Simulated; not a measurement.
# LiCl: how the settings move a relaxation

How sensitive is a relaxation of LiCl to its settings? A reference run comes first, then one run with altered input.

Method: reference: DFT, LDA, PAW with the program's default frozen-core files, scalar-relativistic; relaxation of cell and atoms.

### 1 The system as given

Symmetry: Fm-3m, No. 225, cubic system. Conventional cell: a = 4.964 Å, b = 4.964 Å, c = 4.964 Å, α = 90.00°, β = 90.00°, γ = 90.00°. Li (site symmetry m-3m) has 6 Cl at 2.48 Å as nearest neighbours. Cl (site symmetry m-3m) has 6 Li at 2.48 Å as nearest neighbours.

As a file:

```cif
data_structure
_symmetry_space_group_name_H-M 'P 1'
_symmetry_Int_Tables_number 1
_cell_length_a 3.5102
_cell_length_b 3.5102
_cell_length_c 3.5102
_cell_angle_alpha 60.000
_cell_angle_beta 60.000
_cell_angle_gamma 60.000
_cell_volume 30.58
loop_
_atom_site_label
_atom_site_type_symbol
_atom_site_fract_x
_atom_site_fract_y
_atom_site_fract_z
_atom_site_occupancy
Li1 Li 0.00000 0.00000 0.00000 1
Cl1 Cl 0.50000 0.50000 0.50000 1
```

### 2 The reference run

File input.yaml:

```yaml
crystal:
  lattice:
    - [0.0, 2.48206416383, 2.48206416383]
    - [2.48206416383, 0.0, 2.48206416383]
    - [2.48206416383, 2.48206416383, 0.0]
  atoms:
    - { symbol: Li, position: [0.0, 0.0, 0.0] }
    - { symbol: Cl, position: [0.5, 0.5, 0.5] }
kpoints:
  mp_grid: { grid: [8, 8, 8] }
scf:
  occupations: { method: fixed }
hamiltonian:
  xc: lda
  pseudopotentials: { kind: paw }
relax:
  f_tol: 0.002
  max_steps: 80
  cell: { p_target: 5 }
output:
  forces: true
  stress: true
```

Command:

```bash
$ dft run input.yaml --threads 1 --pin off --max-ram 2560MiB --backend cpu --events-out ev --progress --plain --runs-dir out
```

From the output:

```text
[...]
Basis set: ecut = 420 eV, 609 PW (Γ)
[...]
k-points: 29 of 512
[...]
SCF iter   1: F=—  HF=-1249.484355 eV  |F-HF|=—  |Δ(HF+E_count)|=         —  Δρ=7.21e-3  dr2=1.15e-2  ethr=1.77e-3  ⟨swp⟩=4.6  Hψ=1560  notcnv=0  defer=47
preconditioner: auto → none  [insulator: Δε(μ)=6.422 eV  Ē_g=14.308 eV  n_scr=8 (ndim 8)  ℏωp=19.0 eV  f_vac=0.000  ε∞_Penn≈2.8]
SCF iter   2: F=—  HF=-1249.477472 eV  |F-HF|=—  |Δ(HF+E_count)|=   6.88e-3  Δρ=3.15e-3  dr2=1.26e-3  ethr=1.15e-4  ⟨swp⟩=3.0  Hψ=697  notcnv=0  defer=53
[...]
relax step   1: F+E_penalty+E_count = -1249.47640497 eV  Δ(F+E_penalty+E_count) = +0.000e0 eV  max|allowed force component| = 2.921e-30 eV/Å  Δτ_max = 0.0000 Å  P = +0.006 GPa  Ω = 30.582 Å³  (6 SCF iters, dr2 threshold 1.00e-7 eV, accepted)
[...]
Basis set: ecut = 420 eV, 537 PW (Γ)
[...]
relax step   2: F+E_penalty+E_count = -1249.45312881 eV  Δ(F+E_penalty+E_count) = +2.328e-2 eV  max|allowed force component| = 1.060e-30 eV/Å  Δτ_max = 0.0000 Å  P = +3.615 GPa  Ω = 28.374 Å³  energy of the carried Pulay correction = +6.991e-5 eV  (4 SCF iters
[...]
relax step   3: F+E_penalty+E_count = -1249.43213162 eV  Δ(F+E_penalty+E_count) = +2.100e-2 eV  max|allowed force component| = 7.663e-31 eV/Å  Δτ_max = 0.0000 Å  P = +5.232 GPa  Ω = 27.610 Å³  energy of the carried Pulay correction = +9.536e-5 eV  (4 SCF iters
[...]
relax step   4: F+E_penalty+E_count = -1249.43555027 eV  Δ(F+E_penalty+E_count) = -3.419e-3 eV  max|allowed force component| = 1.615e-30 eV/Å  Δτ_max = 0.0000 Å  P = +4.992 GPa  Ω = 27.717 Å³  energy of the carried Pulay correction = +9.175e-5 eV  (3 SCF iters
[...]
SCF iter   3: F=—  HF=-1249.435455 eV  |F-HF|=—  |Δ(HF+E_count)|=   5.61e-9  Δρ=3.20e-6  dr2=1.58e-9  ethr=1.58e-10  ⟨swp⟩=2.0  Hψ=325  notcnv=0  defer=18
SCF iter   4: F=-1249.435455 eV  HF=-1249.435455 eV  |F-HF|=2.05e-12  |Δ(HF+E_count)|=  4.13e-10  Δρ=4.67e-7  dr2=1.02e-11  ethr=1.00e-12  ⟨swp⟩=4.1  Hψ=1128  notcnv=0
[...]
relax step   5: F+E_penalty+E_count = -1249.43545512 eV  Δ(F+E_penalty+E_count) = +9.514e-5 eV  max|allowed force component| = 9.696e-31 eV/Å  Δτ_max = 0.0000 Å  P = +4.993 GPa  Ω = 27.717 Å³  stress off target by 7.31e-3 GPa  SCF on the basis re-selected at t
[...]
SCF converged after 4 iterations
Free energy (F): -1249.435455 eV
[...]
E sigma→0 (E₀):  -1249.435455 eV
Fermi energy:    3.413967 eV
[...]
  P = ⅓ Tr σ = 4.9927 GPa (49.927 kbar)
--- Relaxed structure (4 steps of the walk, 4 accepted, 1 SCFs on fresh bases) ---
[...]
```

Run time: 1.2 s. Hardware: 1 thread of Intel Xeon 6975P-C (Granite Rapids), shared host; peak memory 0.29 GiB.

### 3 Again, with n_extra_bands 16

Edit input.yaml of step 2 so:

```diff
@@ -12,2 +12,3 @@
   occupations: { method: fixed }
+  n_extra_bands: 16
 hamiltonian:
```

Command:

```bash
$ dft run input.yaml --threads 1 --pin off --max-ram 2560MiB --backend cpu --events-out ev --progress --plain --runs-dir out
```

The log of the run:

```text
scf.n_extra_bands = 16 over 5 filled bands (N_el = 10.0): the run solves 21 bands
Engine: dft
Pseudopotentials: kind: paw
Pseudopotential: Li, paw, valence charge 3, recommended cutoff 420 eV (normal), Li.paw
Pseudopotential: Cl, paw, valence charge 7, recommended cutoff 420 eV (normal), Cl.paw
Functional definition: SPW92
  exchange = slater_x
  correlation = pw_c
Crystal: 2 atoms, lattice volume = 30.582 Å³
Basis set: ecut = 420 eV, 609 PW (Γ)
Bands: 21, of which v1, the nominal top of the filled ones, is band 5 counted from 1 (4 counted from 0)
Symmetry: 48 space group operations
Space group: Fm-3m (ITA 225), of the structure as read, at distance tolerance 3.1e-5 Å
k-points: 29 of 512
Non-local potential: Li, projectors of the file, l = 0: 3, l = 1: 2, l = 2: 1
Non-local potential: Cl, projectors of the file, l = 0: 2, l = 1: 2, l = 2: 2
PAW form: soft (Blöchl's): semilocal exchange-correlation on the pseudo side does not see the compensation charge
PAW frozen core: Cl, regenerated for the run's functional, and the local potential with it (the file was generated under x = pbe(κ = 0.804, μ = 0.2195149727645171), c = pbe(β = 0.06672455060314922))
PAW one-centre angular grid: Li, 110 points (default); XC on 64 Gauss nodes
PAW one-centre angular grid: Cl, 110 points (default); XC on 64 Gauss nodes
Initial density: superposition of atomic densities (neutral atoms: chi_scale 0, normalization atom), corrected by the library's trained network
Initial wavefunctions: pseudopotential atomic-orbital guess
Functional: x = slater, c = lda
SCF iter   1: F=—  HF=-1249.484372 eV  |F-HF|=—  |Δ(HF+E_count)|=         —  Δρ=7.20e-3  dr2=1.14e-2  ethr=1.77e-3  ⟨swp⟩=4.3  Hψ=2653  notcnv=0  defer=384
preconditioner: auto → none  [insulator: Δε(μ)=6.423 eV  Ē_g=24.507 eV  n_scr=8 (ndim 8)  ℏωp=19.0 eV  f_vac=0.000  ε∞_Penn≈1.6]
SCF iter   2: F=—  HF=-1249.477466 eV  |F-HF|=—  |Δ(HF+E_count)|=   6.91e-3  Δρ=3.15e-3  dr2=1.26e-3  ethr=1.14e-4  ⟨swp⟩=2.0  Hψ=882  notcnv=0  defer=398
SCF iter   3: F=—  HF=-1249.476451 eV  |F-HF|=—  |Δ(HF+E_count)|=   1.01e-3  Δρ=5.99e-4  dr2=1.27e-4  ethr=1.26e-5  ⟨swp⟩=2.0  Hψ=522  notcnv=0  defer=401
SCF iter   4: F=—  HF=-1249.476408 eV  |F-HF|=—  |Δ(HF+E_count)|=   4.39e-5  Δρ=9.78e-5  dr2=1.32e-6  ethr=1.27e-6  ⟨swp⟩=2.5  Hψ=441  notcnv=0  defer=314
SCF iter   5: F=—  HF=-1249.476405 eV  |F-HF|=—  |Δ(HF+E_count)|=   2.63e-6  Δρ=4.59e-6  dr2=4.23e-9  ethr=1.32e-8  ⟨swp⟩=2.8  Hψ=460  notcnv=0  defer=294
SCF iter   6: F=-1249.476405 eV  HF=-1249.476405 eV  |F-HF|=2.73e-12  |Δ(HF+E_count)|=  6.94e-10  Δρ=4.66e-7  dr2=2.03e-11  ethr=4.23e-11  ⟨swp⟩=1.2  Hψ=1149  notcnv=0
SCF 1 converged in 6 iterations: F = -1249.476405 eV  dr2 = 2.03e-11
relax step   1: F+E_penalty+E_count = -1249.47640497 eV  Δ(F+E_penalty+E_count) = +0.000e0 eV  max|allowed force component| = 3.599e-30 eV/Å  Δτ_max = 0.0000 Å  P = +0.006 GPa  Ω = 30.582 Å³  (6 SCF iters, dr2 threshold 1.00e-7 eV, accepted)
Crystal: 2 atoms, lattice volume = 28.374 Å³
Basis set: ecut = 420 eV, 537 PW (Γ)
Initial density: handed on by an earlier stage of this run
Initial wavefunctions: those handed on with the density
iter 1 solved again at ethr=8.46e-6 eV; its pass at ethr=3.10e-3 eV (dr2=8.46e-4 eV) is discarded
SCF iter   1: F=—  HF=-1249.453505 eV  |F-HF|=—  |Δ(HF+E_count)|=         —  Δρ=1.67e-3  dr2=8.47e-4  ethr=8.46e-6  ⟨swp⟩=1.7  Hψ=2867  notcnv=0  defer=350
preconditioner: auto → none  [insulator: Δε(μ)=6.550 eV  Ē_g=25.392 eV  n_scr=8 (ndim 8)  ℏωp=19.7 eV  f_vac=0.000  ε∞_Penn≈1.6]
SCF iter   2: F=—  HF=-1249.453192 eV  |F-HF|=—  |Δ(HF+E_count)|=   3.13e-4  Δρ=7.79e-4  dr2=1.80e-4  ethr=8.46e-6  ⟨swp⟩=2.0  Hψ=371  notcnv=0  defer=374
SCF iter   3: F=—  HF=-1249.453129 eV  |F-HF|=—  |Δ(HF+E_count)|=   6.36e-5  Δρ=3.97e-5  dr2=2.04e-7  ethr=1.80e-6  ⟨swp⟩=2.9  Hψ=432  notcnv=0  defer=336
SCF iter   4: F=-1249.453129 eV  HF=-1249.453129 eV  |F-HF|=2.80e-8  |Δ(HF+E_count)|=   9.92e-9  Δρ=1.06e-5  dr2=3.84e-8  ethr=2.00e-9  ⟨swp⟩=4.0  Hψ=1107  notcnv=0
SCF 2 converged in 4 iterations: F = -1249.453129 eV  dr2 = 3.84e-8
relax step   2: F+E_penalty+E_count = -1249.45312881 eV  Δ(F+E_penalty+E_count) = +2.328e-2 eV  max|allowed force component| = 1.064e-30 eV/Å  Δτ_max = 0.0000 Å  P = +3.615 GPa  Ω = 28.374 Å³  energy of the carried Pulay correction = +6.991e-5 eV  (4 SCF iters, dr2 threshold 2.00e-7 eV, accepted)
Crystal: 2 atoms, lattice volume = 27.609 Å³
iter 1 solved again at ethr=1.19e-6 eV; its pass at ethr=3.10e-3 eV (dr2=1.19e-4 eV) is discarded
SCF iter   1: F=—  HF=-1249.432167 eV  |F-HF|=—  |Δ(HF+E_count)|=         —  Δρ=6.47e-4  dr2=1.15e-4  ethr=1.19e-6  ⟨swp⟩=2.1  Hψ=2618  notcnv=0  defer=392
preconditioner: auto → none  [insulator: Δε(μ)=6.577 eV  Ē_g=25.717 eV  n_scr=8 (ndim 8)  ℏωp=20.0 eV  f_vac=0.000  ε∞_Penn≈1.6]
SCF iter   2: F=—  HF=-1249.432126 eV  |F-HF|=—  |Δ(HF+E_count)|=   4.12e-5  Δρ=2.82e-4  dr2=2.26e-5  ethr=1.15e-6  ⟨swp⟩=1.0  Hψ=319  notcnv=0  defer=392
SCF iter   3: F=—  HF=-1249.432118 eV  |F-HF|=—  |Δ(HF+E_count)|=   8.12e-6  Δρ=5.56e-5  dr2=9.12e-7  ethr=2.26e-7  ⟨swp⟩=1.3  Hψ=346  notcnv=0  defer=396
SCF iter   4: F=-1249.432117 eV  HF=-1249.432117 eV  |F-HF|=2.39e-9  |Δ(HF+E_count)|=   3.43e-7  Δρ=6.28e-6  dr2=6.57e-9  ethr=2.00e-9  ⟨swp⟩=4.0  Hψ=1123  notcnv=0
SCF 3 converged in 4 iterations: F = -1249.432117 eV  dr2 = 6.57e-9
relax step   3: F+E_penalty+E_count = -1249.43211736 eV  Δ(F+E_penalty+E_count) = +2.101e-2 eV  max|allowed force component| = 1.496e-30 eV/Å  Δτ_max = 0.0000 Å  P = +5.233 GPa  Ω = 27.609 Å³  energy of the carried Pulay correction = +9.537e-5 eV  (4 SCF iters, dr2 threshold 2.00e-7 eV, accepted)
Crystal: 2 atoms, lattice volume = 27.717 Å³
iter 1 solved again at ethr=2.46e-8 eV; its pass at ethr=3.10e-3 eV (dr2=2.46e-6 eV) is discarded
SCF iter   1: F=—  HF=-1249.435549 eV  |F-HF|=—  |Δ(HF+E_count)|=         —  Δρ=9.25e-5  dr2=2.34e-6  ethr=2.46e-8  ⟨swp⟩=2.0  Hψ=2521  notcnv=0  defer=291
preconditioner: auto → none  [insulator: Δε(μ)=6.574 eV  Ē_g=25.671 eV  n_scr=8 (ndim 8)  ℏωp=19.9 eV  f_vac=0.000  ε∞_Penn≈1.6]
SCF iter   2: F=—  HF=-1249.435548 eV  |F-HF|=—  |Δ(HF+E_count)|=   8.90e-7  Δρ=3.89e-5  dr2=4.38e-7  ethr=2.34e-8  ⟨swp⟩=1.9  Hψ=347  notcnv=0  defer=291
SCF iter   3: F=-1249.435548 eV  HF=-1249.435548 eV  |F-HF|=1.67e-8  |Δ(HF+E_count)|=   1.66e-7  Δρ=9.12e-6  dr2=2.41e-8  ethr=1.36e-9  ⟨swp⟩=3.9  Hψ=1061  notcnv=0
SCF 4 converged in 3 iterations: F = -1249.435548 eV  dr2 = 2.41e-8
relax step   4: F+E_penalty+E_count = -1249.43554818 eV  Δ(F+E_penalty+E_count) = -3.431e-3 eV  max|allowed force component| = 5.588e-30 eV/Å  Δτ_max = 0.0000 Å  P = +4.992 GPa  Ω = 27.717 Å³  energy of the carried Pulay correction = +9.175e-5 eV  (3 SCF iters, dr2 threshold 1.36e-7 eV, accepted)
Initial wavefunctions: pseudopotential atomic-orbital guess (no wavefunctions were taken with the density)
iter 1 solved again at ethr=3.71e-6 eV; its pass at ethr=3.10e-3 eV (dr2=3.71e-4 eV) is discarded
SCF iter   1: F=—  HF=-1249.435454 eV  |F-HF|=—  |Δ(HF+E_count)|=         —  Δρ=4.45e-5  dr2=8.10e-8  ethr=3.71e-6  ⟨swp⟩=2.0  Hψ=3611  notcnv=0  defer=397
eigensolver tolerance schedule: the retry pair's looser diagonalisation over-reported the residual by 4584.59 of it (diagonalisation noise at an unbounded share of the residual, at the tolerance the schedule requests for it); recorded, not acted on — ethr = c·dr2/N_el stays at c = 1.0e-1
preconditioner: auto → none  [insulator: Δε(μ)=6.574 eV  Ē_g=25.674 eV  n_scr=8 (ndim 8)  ℏωp=19.9 eV  f_vac=0.000  ε∞_Penn≈1.6]
SCF iter   2: F=—  HF=-1249.435453 eV  |F-HF|=—  |Δ(HF+E_count)|=   5.43e-7  Δρ=2.19e-5  dr2=1.65e-8  ethr=8.10e-10  ⟨swp⟩=2.4  Hψ=476  notcnv=0  defer=347
SCF iter   3: F=—  HF=-1249.435453 eV  |F-HF|=—  |Δ(HF+E_count)|=   4.90e-9  Δρ=2.30e-6  dr2=7.17e-10  ethr=1.65e-10  ⟨swp⟩=2.0  Hψ=350  notcnv=0  defer=348
SCF iter   4: F=-1249.435453 eV  HF=-1249.435453 eV  |F-HF|=5.00e-12  |Δ(HF+E_count)|=  2.24e-10  Δρ=3.95e-7  dr2=1.26e-11  ethr=1.00e-12  ⟨swp⟩=4.0  Hψ=1523  notcnv=0
SCF 5 converged in 4 iterations: F = -1249.435453 eV  dr2 = 1.26e-11
relax step   5: F+E_penalty+E_count = -1249.43545304 eV  Δ(F+E_penalty+E_count) = +9.514e-5 eV  max|allowed force component| = 8.283e-30 eV/Å  Δτ_max = 0.0000 Å  P = +4.993 GPa  Ω = 27.717 Å³  stress off target by 7.17e-3 GPa  SCF on the basis re-selected at this cell (its energy is not comparable with the rows above)  (4 SCF iters)
basis re-selected at this cell: Δ(F+E_penalty+E_count) = +9.514e-5 eV, ΔP = +0.001 GPa vs the last step (what re-selecting the basis moved, of the pressure what is left beyond the Pulay correction that the steps carried, after the strain that the cell walked since its last selection, with what the two solves' SCF thresholds leave and, on support functions, any second-order correction that the steps lacked; it is no measure of the basis error at this ecutwfc). This SCF's stress stands 7.17e-3 GPa from its target on what of the cell is left free (relax.cell.stress_tol is 5.00e-2 GPa) and its largest allowed force component is 8.28e-30 eV/Å (relax.f_tol is 2.00e-3 eV/Å): within both
SCF converged after 4 iterations
Free energy (F): -1249.435453 eV
Harris-Foulkes:  -1249.435453 eV  (|F-HF|=5.00e-12)
Internal energy: -1249.435453 eV  (E = F + TS)
E sigma→0 (E₀):  -1249.435453 eV
Fermi energy:    3.413990 eV
--- Per-component energies (eV) ---
  E_band       = -87.478785
  E_kinetic    = 186.072260
  E_local      = -284.068781  (includes V_loc(G=0)·N_el)
  E_nonlocal   = -2.527824
  E_hartree    = 80.206357
  E_xc         = -118.213697
  E_vxc        = -137.496277  (∫ρ·V_xc dr)
  E_paw        = -643.957022  (= ΣΔE_a)
  E_vpaw       = -9.870974  (= ΣTr[D̂ρ^β])
  E_aug_tail   = 0.000106  (compensation charges beyond the density's cutoff)
  E_ewald      = -467.137344
  E_core_change = 0.190492  (= ΣΔE_core)
  E_smearing   = -0.000000  (= −TS)
  E_closure    = -0.000000  (closes the sum)
  Σ components = -1249.435453   (vs F -1249.435453, Δ=0.00e0)
--- Forces (eV/Å), atoms counted from 1 ---
  atom   1  Li    -0.00000000     0.00000000    -0.00000000
  atom   2  Cl     0.00000000    -0.00000000     0.00000000
  max |Σ_I F_I| component: 1.50e-29 eV/Å
--- Stress (GPa, compression-positive) ---
        4.992834      -0.000000      -0.000000
       -0.000000       4.992834      -0.000000
       -0.000000      -0.000000       4.992834
  P = ⅓ Tr σ = 4.9928 GPa (49.928 kbar)
--- Relaxed structure (4 steps of the walk, 4 accepted, 1 SCFs on fresh bases) ---
  F+E_penalty+E_count = -1249.43545304 eV   max|allowed force component| = 8.283e-30 eV/Å   (the final SCF, on the basis selected at the relaxed cell)
  cell:  # Å, volume = 27.7168 Å³
    - [-7.388289447698606e-34, 2.4019899106795073, 2.4019899106795073]
    - [2.4019899106795073, -6.8787522444090475e-34, 2.4019899106795073]
    - [2.4019899106795073, 2.4019899106795073, 5.987062138652318e-34]
  atoms:
    - { symbol: Li, position: [-2.990597544641274e-35, 5.657887246616663e-36, 1.6973661739851822e-35] }
    - { symbol: Cl, position: [0.49999999999999994, 0.49999999999999994, 0.49999999999999994] }
```

Wall time 1.5 s (1 thread of Intel Xeon 6975P-C (Granite Rapids), shared host); peak memory 0.3 GiB.

The changed band count doesn't alter the result here (within 0.5 meV/atom). Cost: the same number of cycles.

### 4 All runs together

```tsv
run	ending	energy change	pressure (GPa)	gap (eV)	force (eV/Å)	cycles	time
reference	converged	0	5.0	6.57	0.00	21	1.2 s
1: n_extra_bands 16	converged	0.0 meV/atom	5.0	6.57	0.00	21	1.5 s
```

What this shows: The changed band count doesn't alter the result here (within 0.5 meV/atom). Cost: the same number of cycles.
